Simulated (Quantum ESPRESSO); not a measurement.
Set up this calculation in Quantum ESPRESSO 7.5, as the native input.

| Quantity | Value |
| --- | --- |
| Task | band structure |
| Functional | PBEsol |
| Potentials or basis | PseudoDojo 0.4 FR PBEsol standard |
| Cutoff | 1116 eV |
| Density cutoff | 4463 eV |
| k mesh | 8 × 8 × 8 |
| Occupations | fermi-dirac, width 0.05 eV |
| Spin | spin-orbit coupling, no magnetisation |
| Mixing beta | 0.5 |
| Most SCF iterations | 120 |
| SCF threshold | 4e-10 Ry |

InAg:

```
In Ag
1.0
     3.46479    0.00000    0.00000
     0.00000    3.46479    0.00000
     0.00000    0.00000    3.46479
In Ag
1 1
Direct
  0.50000 0.50000 0.50000
  0.00000 0.00000 0.00000
```

The cell comes from a database or a generator and needn't be the stable form of this composition.

The input as run:

pw.in

```
&CONTROL
  calculation = 'scf'
  prefix = 'pwscf'
  outdir = './tmp'
  pseudo_dir = './pseudo'
  tprnfor = .true.
  tstress = .true.
  disk_io = 'low'
/
&SYSTEM
  ibrav = 0
  nat = 2
  ntyp = 2
  ecutwfc = 82
  nbnd = 48
  occupations = 'smearing'
  smearing = 'fd'
  degauss = 0.00367493
  noncolin = .true.
  lspinorb = .true.
/
&ELECTRONS
  conv_thr = 4d-10
  electron_maxstep = 120
  mixing_beta = 0.5
/
ATOMIC_SPECIES
In   114.8180 In.upf
Ag   107.8682 Ag.upf
CELL_PARAMETERS bohr
   6.5475016471    0.0000000000    0.0000000000
   0.0000000000    6.5475016471    0.0000000000
   0.0000000000    0.0000000000    6.5475016471
ATOMIC_POSITIONS bohr
In     3.2737508236    3.2737508236    3.2737508236
Ag     0.0000000000    0.0000000000    0.0000000000
K_POINTS automatic
8 8 8 0 0 0
```

bands.in

```
&CONTROL
  calculation = 'bands'
  prefix = 'pwscf'
  outdir = './tmp'
  pseudo_dir = './pseudo'
  disk_io = 'low'
  verbosity = 'high'
/
&SYSTEM
  ibrav = 0
  nat = 2
  ntyp = 2
  ecutwfc = 82
  nbnd = 48
  occupations = 'smearing'
  smearing = 'fd'
  degauss = 0.00367493
  noncolin = .true.
  lspinorb = .true.
/
&ELECTRONS
  conv_thr = 1d-08
  electron_maxstep = 120
  mixing_beta = 0.5
  diago_full_acc = .true.
  startingwfc = 'random'
/
ATOMIC_SPECIES
In   114.8180 In.upf
Ag   107.8682 Ag.upf
CELL_PARAMETERS bohr
   6.5475016471    0.0000000000    0.0000000000
   0.0000000000    6.5475016471    0.0000000000
   0.0000000000    0.0000000000    6.5475016471
ATOMIC_POSITIONS bohr
In     3.2737508236    3.2737508236    3.2737508236
Ag     0.0000000000    0.0000000000    0.0000000000
K_POINTS crystal
60
 0.0000000000  0.0000000000  0.0000000000 1
 0.0000000000  0.0714285714  0.0000000000 1
 0.0000000000  0.1428571429  0.0000000000 1
 0.0000000000  0.2142857143  0.0000000000 1
 0.0000000000  0.2857142857  0.0000000000 1
 0.0000000000  0.3571428571  0.0000000000 1
 0.0000000000  0.4285714286  0.0000000000 1
 0.0000000000  0.5000000000  0.0000000000 1
 0.0714285714  0.5000000000  0.0000000000 1
 0.1428571429  0.5000000000  0.0000000000 1
 0.2142857143  0.5000000000  0.0000000000 1
 0.2857142857  0.5000000000  0.0000000000 1
 0.3571428571  0.5000000000  0.0000000000 1
 0.4285714286  0.5000000000  0.0000000000 1
 0.5000000000  0.5000000000  0.0000000000 1
 0.4545454545  0.4545454545  0.0000000000 1
 0.4090909091  0.4090909091  0.0000000000 1
 0.3636363636  0.3636363636  0.0000000000 1
 0.3181818182  0.3181818182  0.0000000000 1
 0.2727272727  0.2727272727  0.0000000000 1
 0.2272727273  0.2272727273  0.0000000000 1
 0.1818181818  0.1818181818  0.0000000000 1
 0.1363636364  0.1363636364  0.0000000000 1
 0.0909090909  0.0909090909  0.0000000000 1
 0.0454545455  0.0454545455  0.0000000000 1
 0.0000000000  0.0000000000  0.0000000000 1
 0.0357142857  0.0357142857  0.0357142857 1
 0.0714285714  0.0714285714  0.0714285714 1
 0.1071428571  0.1071428571  0.1071428571 1
 0.1428571429  0.1428571429  0.1428571429 1
 0.1785714286  0.1785714286  0.1785714286 1
 0.2142857143  0.2142857143  0.2142857143 1
 0.2500000000  0.2500000000  0.2500000000 1
 0.2857142857  0.2857142857  0.2857142857 1
 0.3214285714  0.3214285714  0.3214285714 1
 0.3571428571  0.3571428571  0.3571428571 1
 0.3928571429  0.3928571429  0.3928571429 1
 0.4285714286  0.4285714286  0.4285714286 1
 0.4642857143  0.4642857143  0.4642857143 1
 0.5000000000  0.5000000000  0.5000000000 1
 0.4545454545  0.5000000000  0.4545454545 1
 0.4090909091  0.5000000000  0.4090909091 1
 0.3636363636  0.5000000000  0.3636363636 1
 0.3181818182  0.5000000000  0.3181818182 1
 0.2727272727  0.5000000000  0.2727272727 1
 0.2272727273  0.5000000000  0.2272727273 1
 0.1818181818  0.5000000000  0.1818181818 1
 0.1363636364  0.5000000000  0.1363636364 1
 0.0909090909  0.5000000000  0.0909090909 1
 0.0454545455  0.5000000000  0.0454545455 1
 0.0000000000  0.5000000000  0.0000000000 1
 0.5000000000  0.5000000000  0.0000000000 1
 0.5000000000  0.5000000000  0.0625000000 1
 0.5000000000  0.5000000000  0.1250000000 1
 0.5000000000  0.5000000000  0.1875000000 1
 0.5000000000  0.5000000000  0.2500000000 1
 0.5000000000  0.5000000000  0.3125000000 1
 0.5000000000  0.5000000000  0.3750000000 1
 0.5000000000  0.5000000000  0.4375000000 1
 0.5000000000  0.5000000000  0.5000000000 1
```

Potentials or basis: PseudoDojo 0.4 FR PBEsol standard.

Run with:

```bash
$ OMP_NUM_THREADS=1 mpirun -n 2 pw.x -nk 2 -in pw.in > pw.out
$ OMP_NUM_THREADS=1 mpirun -n 2 pw.x -nk 2 -in bands.in > bands.out
```

It gave:

- Pressure: -2.6 GPa
- Band gap on the k mesh: none (metal or under the smearing width)

It took 4.2 min on 2 MPI ranks on Arm Neoverse V2, with other jobs on the host, peak memory 0.46 GiB a rank.
